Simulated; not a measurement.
**InSb: tests of the settings**

The task, for InSb: see how the mixing step moves the results, then sweep the length of the Broyden history.

Program: an electronic-structure code. Level of theory: DFT PBE, scalar-relativistic, plane waves, PAW. These are calculated values, not measurements.

2 further runs of the same task are left out: 1 that didn't finish, 1 set aside as unsound or not needed.

## Step 1: The structure to begin with

The structure is orthorhombic, space group Pmmn (No. 59). The conventional cell has a = 5.920 Å, b = 5.938 Å, c = 3.222 Å, α = 90.00°, β = 90.00°, γ = 90.00°. In (site symmetry mm2) is surrounded by 4 Sb at 3.09 to 3.10 Å and 2 In at 3.22 Å. Around Sb (site symmetry mm2) lie 4 In at 3.09 to 3.10 Å and 2 Sb at 3.22 Å.

Coordinates:

```cif
data_structure
_symmetry_space_group_name_H-M 'P 1'
_symmetry_Int_Tables_number 1
_cell_length_a 5.9204
_cell_length_b 5.9380
_cell_length_c 3.2225
_cell_angle_alpha 90.000
_cell_angle_beta 90.000
_cell_angle_gamma 90.000
_cell_volume 113.29
loop_
_atom_site_label
_atom_site_type_symbol
_atom_site_fract_x
_atom_site_fract_y
_atom_site_fract_z
_atom_site_occupancy
In1 In 0.00000 0.00000 0.00881 1
In2 In 0.50000 0.50000 0.99120 1
Sb1 Sb 0.00000 0.50000 0.27700 1
Sb2 Sb 0.50000 0.00000 0.72300 1
```

Source of the structure: the Materials Project (structure only). It is taken as it stands there.

## Step 2: The base run, which the others are set against

Input file input.yaml:

```yaml
crystal:
  lattice:
    - [5.92042, 0.0, 0.0]
    - [0.0, 5.938004, 0.0]
    - [0.0, 0.0, 3.222499]
  atoms:
    - { symbol: In, position: [0.0, 0.0, 0.008805] }
    - { symbol: In, position: [0.5, 0.5, 0.991195] }
    - { symbol: Sb, position: [0.0, 0.5, 0.276997] }
    - { symbol: Sb, position: [0.5, 0.0, 0.723003] }
basis:
  ecutwfc: 420
kpoints:
  mp_grid: { grid: [8, 8, 14] }
hamiltonian:
  xc: pbe
scf:
  occupations: { method: gaussian, width: 0.1 }
output:
  forces: true
  stress: true
  eigenvalues: true
  populations: true
```


## Step 3: Mixing step set to 0.02

Changes to input.yaml since step 2:

```diff
@@ -18,2 +18,6 @@
   occupations: { method: gaussian, width: 0.1 }
+  mixing: { beta: 0.02 }
+  max_iter: 120
+  lower_state_search: "off"
+  initial_density: { chi_scale: 0, normalization: atom }
 output:
@@ -22,2 +26 @@
   eigenvalues: true
-  populations: true
```

Command:

```bash
$ dft run input.yaml --threads 1 --pin off --max-ram 2560MiB --backend cpu --events-out ev --progress --plain --runs-dir out
```

Output, cut to the lines that bear on the results:

```text
Warning: RAYON_NUM_THREADS=1 ignored (pool sized by the plan → 1); use --threads N
[...]
Pseudopotentials: kind: paw
Pseudopotential: In, paw, valence charge 13, recommended cutoff 420 eV (normal), In.paw
Pseudopotential: Sb, paw, valence charge 15, recommended cutoff 420 eV (normal), Sb.paw
Functional definition: PBE
[...]
Crystal: 4 atoms, lattice volume = 113.288 Å³
Basis set: ecut = 420 eV, 2203 PW (Γ), exchange–correlation on 80×80×48 points (8 copies of the dense FFT grid, shifted against one another)
Bands: 34, of which v1, the nominal top of the filled ones, is band 28 counted from 1 (27 counted from 0)
Symmetry: 8 space group operations
Space group: Pmmn (ITA 59), of the structure as read, at distance tolerance 4.8e-5 Å
k-points: 200 of 896
[...]
SCF iter   1: F=—  HF=-24164.708464 eV  |F-HF|=—  |Δ(HF+E_count)|=         —  Δρ=1.45e-2  dr2=3.37e-1  ethr=3.10e-3  ⟨swp⟩=7.5  Hψ=29600  notcnv=0
[...]
SCF iter   9: F=-24164.629518 eV  HF=-24164.629518 eV  |F-HF|=4.00e-10  |Δ(HF+E_count)|=  8.08e-10  Δρ=2.66e-6  dr2=1.14e-8  ethr=1.79e-10  ⟨swp⟩=9.7  Hψ=30390  notcnv=0
[...]
SCF converged after 9 iterations
Free energy (F): -24164.629518 eV
[...]
E sigma→0 (E₀):  -24164.625122 eV
Entropy (-TS):   -0.008791 eV (-2.198 meV/atom)
Fermi energy:    9.810176 eV
[...]
--- Forces (eV/Å), atoms counted from 1 ---
  atom   1  In     0.00000000     0.00000000    -0.00005143
  atom   2  In     0.00000000     0.00000000     0.00005143
  atom   3  Sb     0.00000000     0.00000000    -0.05998913
  atom   4  Sb     0.00000000     0.00000000     0.05998913
[...]
--- Stress (GPa, compression-positive) ---
       -0.137636       0.000000       0.000000
        0.000000      -0.085198       0.000000
        0.000000       0.000000       0.344238
  P = ⅓ Tr σ = 0.0405 GPa (0.405 kbar)
--- Band table (eV; the first three rows and the last of 200) ---
[...]
```

Run time: 45 s. Hardware: 1 thread of Intel Xeon at 2.70GHz, shared host; peak memory 0.75 GiB.

This run gives -6041.1563 eV/atom at zero smearing, pressure 0.04 GPa, largest force 0.060 eV/Å and no gap on the mesh.

## Step 4: Mixing step set to 0.05

Changes to input.yaml since step 3:

```diff
@@ -18,3 +18,3 @@
   occupations: { method: gaussian, width: 0.1 }
-  mixing: { beta: 0.02 }
+  mixing: { beta: 0.05 }
   max_iter: 120
```

Command:

```bash
$ dft run input.yaml --threads 1 --pin off --max-ram 2560MiB --backend cpu --events-out ev --progress --plain --runs-dir out
```

Output, cut to the lines that bear on the results:

```text
Warning: RAYON_NUM_THREADS=1 ignored (pool sized by the plan → 1); use --threads N
[...]
[... 4 set-up lines as earlier in the session ...]
[...]
Crystal: 4 atoms, lattice volume = 113.288 Å³
Basis set: ecut = 420 eV, 2203 PW (Γ), exchange–correlation on 80×80×48 points (8 copies of the dense FFT grid, shifted against one another)
Bands: 34, of which v1, the nominal top of the filled ones, is band 28 counted from 1 (27 counted from 0)
[... 2 set-up lines as earlier in the session ...]
k-points: 200 of 896
[...]
SCF iter   1: F=—  HF=-24164.708464 eV  |F-HF|=—  |Δ(HF+E_count)|=         —  Δρ=1.45e-2  dr2=3.37e-1  ethr=3.10e-3  ⟨swp⟩=7.5  Hψ=29600  notcnv=0
[...]
SCF iter   8: F=-24164.629518 eV  HF=-24164.629518 eV  |F-HF|=1.29e-8  |Δ(HF+E_count)|=   5.86e-7  Δρ=5.43e-6  dr2=2.55e-8  ethr=1.79e-10  ⟨swp⟩=10.0  Hψ=33686  notcnv=0
[...]
SCF converged after 8 iterations
Free energy (F): -24164.629518 eV
[...]
E sigma→0 (E₀):  -24164.625122 eV
Entropy (-TS):   -0.008791 eV (-2.198 meV/atom)
Fermi energy:    9.810182 eV
[...]
--- Forces (eV/Å), atoms counted from 1 ---
  atom   1  In     0.00000000     0.00000000    -0.00005023
  atom   2  In     0.00000000     0.00000000     0.00005023
  atom   3  Sb     0.00000000     0.00000000    -0.05998859
  atom   4  Sb     0.00000000     0.00000000     0.05998859
[...]
--- Stress (GPa, compression-positive) ---
       -0.137670       0.000000       0.000000
        0.000000      -0.085232       0.000000
        0.000000       0.000000       0.344247
  P = ⅓ Tr σ = 0.0404 GPa (0.404 kbar)
--- Band table (eV; the first three rows and the last of 200) ---
[...]
```

Wall time 41 s (1 thread of Intel Xeon at 2.70GHz, shared host); peak memory 0.75 GiB.

Read-out: -6041.1563 eV/atom at zero smearing, pressure 0.04 GPa, largest force 0.060 eV/Å and no gap on the mesh.

## Step 5: Mixing step: 0.1

Changes to input.yaml since step 4:

```diff
@@ -18,3 +18,3 @@
   occupations: { method: gaussian, width: 0.1 }
-  mixing: { beta: 0.05 }
+  mixing: { beta: 0.1 }
   max_iter: 120
```

Command:

```bash
$ dft run input.yaml --threads 1 --pin off --max-ram 2560MiB --backend cpu --events-out ev --progress --plain --runs-dir out
```

Output, cut to the lines that bear on the results:

```text
Warning: RAYON_NUM_THREADS=1 ignored (pool sized by the plan → 1); use --threads N
[...]
[... 4 set-up lines as earlier in the session ...]
[...]
Crystal: 4 atoms, lattice volume = 113.288 Å³
Basis set: ecut = 420 eV, 2203 PW (Γ), exchange–correlation on 80×80×48 points (8 copies of the dense FFT grid, shifted against one another)
Bands: 34, of which v1, the nominal top of the filled ones, is band 28 counted from 1 (27 counted from 0)
[... 2 set-up lines as earlier in the session ...]
k-points: 200 of 896
[...]
SCF iter   1: F=—  HF=-24164.708464 eV  |F-HF|=—  |Δ(HF+E_count)|=         —  Δρ=1.45e-2  dr2=3.37e-1  ethr=3.10e-3  ⟨swp⟩=7.5  Hψ=29600  notcnv=0
[...]
SCF iter   8: F=-24164.629518 eV  HF=-24164.629518 eV  |F-HF|=8.88e-9  |Δ(HF+E_count)|=   9.81e-8  Δρ=3.49e-6  dr2=1.35e-8  ethr=1.79e-10  ⟨swp⟩=10.0  Hψ=33918  notcnv=0
[...]
SCF converged after 8 iterations
Free energy (F): -24164.629518 eV
[...]
E sigma→0 (E₀):  -24164.625122 eV
Entropy (-TS):   -0.008791 eV (-2.198 meV/atom)
Fermi energy:    9.810190 eV
[...]
--- Forces (eV/Å), atoms counted from 1 ---
  atom   1  In     0.00000000     0.00000000    -0.00005063
  atom   2  In     0.00000000     0.00000000     0.00005063
  atom   3  Sb     0.00000000     0.00000000    -0.05999293
  atom   4  Sb     0.00000000     0.00000000     0.05999293
[...]
--- Stress (GPa, compression-positive) ---
       -0.137681       0.000000       0.000000
        0.000000      -0.085243       0.000000
        0.000000       0.000000       0.344308
  P = ⅓ Tr σ = 0.0405 GPa (0.405 kbar)
--- Band table (eV; the first three rows and the last of 200) ---
[...]
```

Run time: 40 s. Hardware: 1 thread of Intel Xeon at 2.70GHz, shared host; peak memory 0.75 GiB.

Result: -6041.1563 eV/atom at zero smearing, pressure 0.04 GPa, largest force 0.060 eV/Å and no gap on the mesh.

## Step 6: Mixing step set to 0.2

Changes to input.yaml since step 5:

```diff
@@ -18,3 +18,3 @@
   occupations: { method: gaussian, width: 0.1 }
-  mixing: { beta: 0.1 }
+  mixing: { beta: 0.2 }
   max_iter: 120
```

Command:

```bash
$ dft run input.yaml --threads 1 --pin off --max-ram 2560MiB --backend cpu --events-out ev --progress --plain --runs-dir out
```

Output, cut to the lines that bear on the results:

```text
Warning: RAYON_NUM_THREADS=1 ignored (pool sized by the plan → 1); use --threads N
[...]
[... 4 set-up lines as earlier in the session ...]
[...]
Crystal: 4 atoms, lattice volume = 113.288 Å³
Basis set: ecut = 420 eV, 2203 PW (Γ), exchange–correlation on 80×80×48 points (8 copies of the dense FFT grid, shifted against one another)
Bands: 34, of which v1, the nominal top of the filled ones, is band 28 counted from 1 (27 counted from 0)
[... 2 set-up lines as earlier in the session ...]
k-points: 200 of 896
[...]
SCF iter   1: F=—  HF=-24164.708464 eV  |F-HF|=—  |Δ(HF+E_count)|=         —  Δρ=1.45e-2  dr2=3.37e-1  ethr=3.10e-3  ⟨swp⟩=7.5  Hψ=29600  notcnv=0
[...]
SCF iter   8: F=-24164.629518 eV  HF=-24164.629518 eV  |F-HF|=3.53e-9  |Δ(HF+E_count)|=   2.09e-7  Δρ=3.02e-6  dr2=1.05e-8  ethr=1.79e-10  ⟨swp⟩=9.8  Hψ=31685  notcnv=0
[...]
SCF converged after 8 iterations
Free energy (F): -24164.629518 eV
[...]
E sigma→0 (E₀):  -24164.625122 eV
Entropy (-TS):   -0.008791 eV (-2.198 meV/atom)
Fermi energy:    9.810192 eV
[...]
--- Forces (eV/Å), atoms counted from 1 ---
  atom   1  In     0.00000000     0.00000000    -0.00005091
  atom   2  In     0.00000000     0.00000000     0.00005091
  atom   3  Sb     0.00000000     0.00000000    -0.05999486
  atom   4  Sb     0.00000000     0.00000000     0.05999486
[...]
--- Stress (GPa, compression-positive) ---
       -0.137702       0.000000       0.000000
        0.000000      -0.085264       0.000000
        0.000000       0.000000       0.344320
  P = ⅓ Tr σ = 0.0405 GPa (0.405 kbar)
--- Band table (eV; the first three rows and the last of 200) ---
[...]
```

It took 42 s on 1 thread of Intel Xeon at 2.70GHz, shared host; peak memory 0.75 GiB.

Result: -6041.1563 eV/atom at zero smearing, pressure 0.04 GPa, largest force 0.060 eV/Å and no gap on the mesh.

## Step 7: Mixing step set to 0.4

Changes to input.yaml since step 6:

```diff
@@ -18,3 +18,3 @@
   occupations: { method: gaussian, width: 0.1 }
-  mixing: { beta: 0.2 }
+  mixing: { beta: 0.4 }
   max_iter: 120
```

Command:

```bash
$ dft run input.yaml --threads 1 --pin off --max-ram 2560MiB --backend cpu --events-out ev --progress --plain --runs-dir out
```

Output, cut to the lines that bear on the results:

```text
Warning: RAYON_NUM_THREADS=1 ignored (pool sized by the plan → 1); use --threads N
[...]
[... 4 set-up lines as earlier in the session ...]
[...]
Crystal: 4 atoms, lattice volume = 113.288 Å³
Basis set: ecut = 420 eV, 2203 PW (Γ), exchange–correlation on 80×80×48 points (8 copies of the dense FFT grid, shifted against one another)
Bands: 34, of which v1, the nominal top of the filled ones, is band 28 counted from 1 (27 counted from 0)
[... 2 set-up lines as earlier in the session ...]
k-points: 200 of 896
[...]
SCF iter   1: F=—  HF=-24164.708464 eV  |F-HF|=—  |Δ(HF+E_count)|=         —  Δρ=1.45e-2  dr2=3.37e-1  ethr=3.10e-3  ⟨swp⟩=7.5  Hψ=29600  notcnv=0
[...]
the search or the solves at the SCF's close seem to have found levels that the self-consistency loop had missed (the run counts 1). By its estimate they hold under 1e-12 electrons; where the run keeps them, the occupations were computed again with them
[...]
SCF converged after 8 iterations
Free energy (F): -24164.629518 eV
[...]
E sigma→0 (E₀):  -24164.625122 eV
Entropy (-TS):   -0.008791 eV (-2.198 meV/atom)
Fermi energy:    9.810197 eV
[...]
--- Forces (eV/Å), atoms counted from 1 ---
  atom   1  In     0.00000000     0.00000000    -0.00005117
  atom   2  In     0.00000000     0.00000000     0.00005117
  atom   3  Sb     0.00000000     0.00000000    -0.05999430
  atom   4  Sb     0.00000000     0.00000000     0.05999430
[...]
--- Stress (GPa, compression-positive) ---
       -0.137689       0.000000       0.000000
        0.000000      -0.085253       0.000000
        0.000000       0.000000       0.344321
  P = ⅓ Tr σ = 0.0405 GPa (0.405 kbar)
--- Band table (eV; the first three rows and the last of 200) ---
[...]
```

It took 54 s on 1 thread of Intel Xeon at 2.70GHz, shared host; peak memory 0.76 GiB.

Read-out: -6041.1563 eV/atom at zero smearing, pressure 0.04 GPa, largest force 0.060 eV/Å and no gap on the mesh.

## Step 8: What the mixing step changes

Each run starts from the atoms' densities, without the program's better default start.

| mixing step | converged | SCF cycles | energy above the lowest (meV/atom) | CPU time |
| --- | --- | --- | --- | --- |
| 0.02 | yes | 9 | 0.00 | 45 s |
| 0.05 | yes | 8 | 0.00 | 41 s |
| 0.1 | yes | 8 | 0.00 | 40 s |
| 0.2 | yes | 8 | 0.00 | 42 s |
| 0.4 | yes | 8 | 0.00 | 54 s |

CPU times come from a shared host, so they are rough.

Residual dr2 (eV) at cycles 1, 3, 5 and 9:

| mixing step | 1 | 3 | 5 | 9 |
| --- | --- | --- | --- | --- |
| 0.02 | 3.4e-01 | 1.0e-01 | 3.2e-04 | 1.1e-08 |
| 0.05 | 3.4e-01 | 6.0e-02 | 2.5e-04 | done |
| 0.1 | 3.4e-01 | 2.5e-02 | 1.2e-04 | done |
| 0.2 | 3.4e-01 | 9.6e-03 | 6.6e-05 | done |
| 0.4 | 3.4e-01 | 5.0e-03 | 4.4e-05 | done |

(Part 1 of 2 ends here.)
